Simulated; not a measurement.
**BBr2H2N: trial inputs and their diagnosis**

Aim: try 3 inputs for BBr2H2N as typed, read how each ends, and find what has to change.

Computed with an electronic-structure code, Gaussian basis. Level: the settings change from run to run.

**1. The relaxed structure**

The structure was relaxed beforehand with PBE0-D4 in a triple-zeta def2 set.

SMILES `NB(Br)Br`, 6 atoms, charge 0, spin multiplicity 1.

Atoms are counted from 1 here; the program's logs count them from 0.

Bond lengths: N1–B2 1.381 Å, N1–H5 1.006 Å, N1–H6 1.006 Å, B2–Br3 1.922 Å, B2–Br4 1.922 Å. Angles: B2–N1–H5 122.4°, B2–N1–H6 122.4°, H5–N1–H6 115.3°, N1–B2–Br3 120.1°, N1–B2–Br4 120.1°, Br3–B2–Br4 119.8°.

**2. Input 1**

The input, in.yaml:

```yaml
crystal:
  periodic: [false, false, false]
  atoms:
    - {symbol: N, position_ang: [1.374102, 0.353804, 1.150140]}
    - {symbol: B, position_ang: [-0.880499, -0.272152, -0.786520]}
    - {symbol: Br, position_ang: [-4.449440, 1.994248, -0.688449]}
    - {symbol: Br, position_ang: [-0.458063, -3.412128, -3.587555]}
    - {symbol: H, position_ang: [3.272394, -0.782765, 1.165089]}
    - {symbol: H, position_ang: [1.234126, 1.978412, 2.645658]}
basis:
  gaussian: {orbitals: cc-pVTZ, point_charges: [{charge: 2.00, position_ang: [6.388, -0.142, 0.180]}]}
hamiltonian: {xc: {name: r2SCAN0}, dispersion: d3bjatm}
output: {forces: true}
```

The run is started by

```console
dft run in.yaml --threads 4 --pin off --events-out ev --progress --plain --max-ram 10444MiB
```

The log of the run:

```text
Functional definition: r2SCAN0
  name "r2SCAN0"
  cite "Bursch, Neugebauer, Ehlert & Grimme, J. Chem. Phys. 156, 134105 (2022) doi:10.1063/5.0086040"
  cite "Furness, Kaplan, Ning, Perdew & Sun, J. Phys. Chem. Lett. 11, 8208 (2020) doi:10.1021/acs.jpclett.0c02405"
  cite "Furness, Kaplan, Ning, Perdew & Sun, J. Phys. Chem. Lett. 11, 9248 (2020) doi:10.1021/acs.jpclett.0c03077"
  parent r2scan
  parameter a = 0.25
  parameter k0 = 0.174
  parameter k1 = 0.065
  parameter a1 = 4.9479
  exchange = (1 - a)*r2scan_x(k0 = k0, k1 = k1, a1 = a1) + a*exact_x
  correlation = r2scan_c
1336 factors; their error is unknown
mean field evaluation 1: about -142176.9054 eV, gradient 1.1e2 eV
mean field evaluation 2: about -140886.1981 eV, gradient 3.9e2 eV
mean field evaluation 4: about -142048.2180 eV, gradient 1.4e2 eV
mean field evaluation 8: about -142269.0314 eV, gradient 7.7e0 eV
mean field evaluation 16: about -142270.2419 eV, gradient 4.9e-2 eV
mean field evaluation 32: about -142270.6944 eV, gradient 5.5e-6 eV
mean field evaluation 64: about -142270.4691 eV, gradient 6.8e0 eV
mean field evaluation 96: about -142270.7005 eV, gradient 1.1e-1 eV
mean field evaluation 128: about -142270.7028 eV, gradient 5.8e-10 eV
mean field evaluation 160: about -142270.6910 eV, gradient 6.1e-1 eV
mean field evaluation 192: about -142269.7745 eV, gradient 1.0e1 eV
mean field evaluation 224: about -142270.5677 eV, gradient 2.4e0 eV
Error: SIGTERM received: run cancelled behind 252 evaluations of the mean field
```

Wall time 91 s (4 threads of Intel Xeon Platinum 8259CL at 2.50GHz, shared host).

What is wrong: Time ran out. The geometry is stretched to more than twice its size. The shortest distance is 2.21 Å (N1–H6), against 1.01 Å in the relaxed molecule. To mend it, use the relaxed coordinates, and remove the point charge.

**3. Input 2**

The input, in.yaml:

```yaml
crystal:
  periodic: [false, false, false]
  atoms:
    - {symbol: N, position_ang: [0.743783, 0.112354, 0.405848]}
    - {symbol: B, position_ang: [-0.358985, -0.139316, -0.198571]}
    - {symbol: Br, position_ang: [-2.076517, 1.037028, -0.264223]}
    - {symbol: Br, position_ang: [-0.218896, -1.477660, -1.547756]}
    - {symbol: H, position_ang: [1.445896, -0.239125, 0.619236]}
    - {symbol: H, position_ang: [0.590538, 0.802487, 1.349965]}
basis:
  gaussian: {orbitals: def2-mTZVPP, fitting: {mean_field: def2-universal-jkfit}}
hamiltonian: {xc: {name: HSE06}, dispersion: d4}
relax: {f_tol: 0.001, max_steps: 1}
output: {forces: true}
```

Launched as before.

The log of the run:

```text
Functional definition: HSE06
  name "HSE06"
  cite "Heyd, Scuseria & Ernzerhof, J. Chem. Phys. 118, 8207 (2003) doi:10.1063/1.1564060"
  cite "Krukau, Vydrov, Izmaylov & Scuseria, J. Chem. Phys. 125, 224106 (2006) doi:10.1063/1.2404663"
  cite "Heyd & Scuseria, J. Chem. Phys. 120, 7274 (2004) doi:10.1063/1.1668634"
  cite "Ernzerhof & Perdew, J. Chem. Phys. 109, 3313 (1998) doi:10.1063/1.476928"
  cite "Perdew, Burke & Ernzerhof, Phys. Rev. Lett. 77, 3865 (1996) doi:10.1103/PhysRevLett.77.3865"
  parent pbe
  parameter a = 0.25
  parameter omega = 0.11/bohr
  # The whole range is PBE's own exchange, as in plane waves. The composition of these papers is wPBEh.
  exchange = pbe_x - a*pbe_x_sr(omega) + a*exact_x_sr(omega)
  correlation = pbe_c
720 factors; integrals over basis functions are off by at most 4.0e-1 eV
720 factors; integrals over basis functions are off by at most 1.8e-7 eV
mean field evaluation 1: about -142267.3076 eV, gradient 6.1e1 eV
mean field evaluation 2: about -142255.4287 eV, gradient 8.9e1 eV
mean field evaluation 4: about -142274.1809 eV, gradient 4.0e0 eV
mean field evaluation 8: about -142274.2119 eV, gradient 9.1e-2 eV
mean field -142274.21196334 eV, -5228.4808527281 hartree, gradient 5.6e-5 eV, S^2 0.000000; 0 other end points of the search recorded, 0 dependent functions left out
the calculation of the forces begins
reference -142274.21199572 eV, -5228.4808539182 hartree; 42, 42 occupied and 83, 83 virtual orbitals, 720 factors
relax step   1: F+E_penalty+E_count = -142274.34002263 eV  Δ(F+E_penalty+E_count) = +0.000e0 eV  max|allowed force component| = 1.490e1 eV/Å  Δτ_max = 0.0000 Å  (24 SCF iters, accepted)
Error: geometry relaxation did not converge after 1 steps: max|allowed force component| = 1.49e1 eV/Å (threshold 1.0e-3). Raise `relax.max_steps` over both its present limit and 1, loosen `relax.f_tol`, or start from a geometry closer to equilibrium. Where this run's directory can be resumed (`checkpoint.write`), a resume goes on for up to `relax.max_steps` more
```

It took 2.2 s on 4 threads of Intel Xeon Platinum 8259CL at 2.50GHz, shared host; peak memory 0.4 GiB.

**Diagnosis.** It stopped unconverged. The relaxation is allowed too few steps for its threshold. The start was also shaken off the relaxed geometry, so there is far to go. To mend it, raise relax.max_steps.

**4. Input 3**

The input, in.yaml:

```yaml
crystal:
  periodic: [false, false, false]
  atoms:
    - {symbol: N, position_ang: [1.434642, 0.387539, 1.129518]}
    - {symbol: B, position_ang: [-0.935084, -0.412950, -0.721912]}
    - {symbol: Br, position_ang: [-4.457682, 1.978427, -0.704050]}
    - {symbol: Br, position_ang: [-0.444054, -3.360108, -3.675554]}
    - {symbol: H, position_ang: [3.285039, -0.843898, 1.166670]}
    - {symbol: H, position_ang: [1.177199, 1.956065, 2.662129]}
basis:
  gaussian: {orbitals: def2-SVP}
hamiltonian: {xc: {name: wB97M-V}, pseudopotentials: {relativity: none}}
accuracy: high
```

Same command.

The log of the run:

```text
Functional definition: wB97M-V
  name "wB97M-V"
  cite "Mardirossian & Head-Gordon, J. Chem. Phys. 144, 214110 (2016) doi:10.1063/1.4952647"
  cite "Becke, J. Chem. Phys. 107, 8554 (1997) doi:10.1063/1.475007"
  cite "Vydrov & Van Voorhis, J. Chem. Phys. 133, 244103 (2010) doi:10.1063/1.3521275"
  # Of w^i u^j: cxij and so on, Table III.
  parameter omega = 0.3/bohr
  parameter cx = 0.15
  parameter cx01 = 1.007
  parameter cx10 = 0.259
  parameter css00 = 0.443
  parameter css04 = -1.437
  parameter css10 = -4.535
  parameter css20 = -3.390
  parameter css43 = 4.278
  parameter cos00 = 1.000
  parameter cos10 = 1.358
  parameter cos20 = 2.924
  parameter cos21 = -8.812
  parameter cos60 = -1.390
  parameter cos61 = 9.142
  parameter b = 6.0
  parameter c = 0.01
  gx(w, u) = 1 - cx + cx01*u + cx10*w
  gss(w, u) = css00 + css04*u^4 + css10*w + css20*w^2 + css43*w^4*u^3
  gos(w, u) = cos00 + cos10*w + (cos20 + cos21*u)*w^2 + (cos60 + cos61*u)*w^6
  exchange = spin_sum(e_x_unif_sr(omega)*gx(b97_w, b97_u_x)) + cx*exact_x_sr(omega) + exact_x_lr(omega)
  correlation = spin_sum(e_c_pw_mod_same_spin*gss(b97_w, b97_u_same))
      + integral(e_c_pw_mod_opposite_spin*gos(b97_w_opposite, b97_u_opposite)) + vv10(b, c)
1735 factors; integrals over basis functions are off by at most 4.7e-9 eV
423 factors; integrals over basis functions are off by at most 1.4e-9 eV
mean field evaluation 1: about -142233.1035 eV, gradient 2.9e1 eV
mean field evaluation 2: about -141752.7658 eV, gradient 2.1e2 eV
mean field evaluation 4: about -142138.4651 eV, gradient 1.2e2 eV
mean field evaluation 8: about -142240.2642 eV, gradient 1.1e0 eV
mean field evaluation 16: about -142240.2953 eV, gradient 7.8e-4 eV
mean field evaluation 32: about -142239.3752 eV, gradient 1.2e1 eV
mean field evaluation 64: about -142238.0523 eV, gradient 2.1e1 eV
mean field -142240.29525678 eV, -5227.2344367518 hartree, gradient 3.7e-8 eV, S^2 0.000000; 6 other end points of the search recorded, 0 dependent functions left out
reference -142240.29526258 eV, -5227.2344369647 hartree; 42, 42 occupied and 60, 60 virtual orbitals, 1735 factors
Total energy: -142240.29526258 eV, -5227.2344369647 hartree
```

Run time: 58 s. Hardware: 4 threads of Intel Xeon Platinum 8259CL at 2.50GHz, shared host; peak memory 0.68 GiB.

Diagnosis: It ended without an error, which proves nothing about the input. The geometry is stretched to more than twice its size. The shortest distance is 2.21 Å (N1–H6), against 1.01 Å in the relaxed molecule. Its coordinates are also moved off the relaxed structure. Its energy is no property of the relaxed molecule. To mend it, use the relaxed coordinates.

**5. How the tries ended**

| input | level | ended | cause | time |
| --- | --- | --- | --- | --- |
| 1 | r2SCAN0/cc-pVTZ | timeout | the geometry is stretched to more than twice its size | 91 s |
| 2 | HSE06/def2-mTZVPP | not converged | the relaxation is allowed too few steps for its threshold | 2.2 s |
| 3 | wB97M-V/def2-SVP | converged | the geometry is stretched to more than twice its size | 58 s |

In words: 1 timeout, 1 not converged, 1 converged. The dangerous case is the input that converges on a wrong geometry, charge, spin, basis or grid: often only a look at the input shows it.
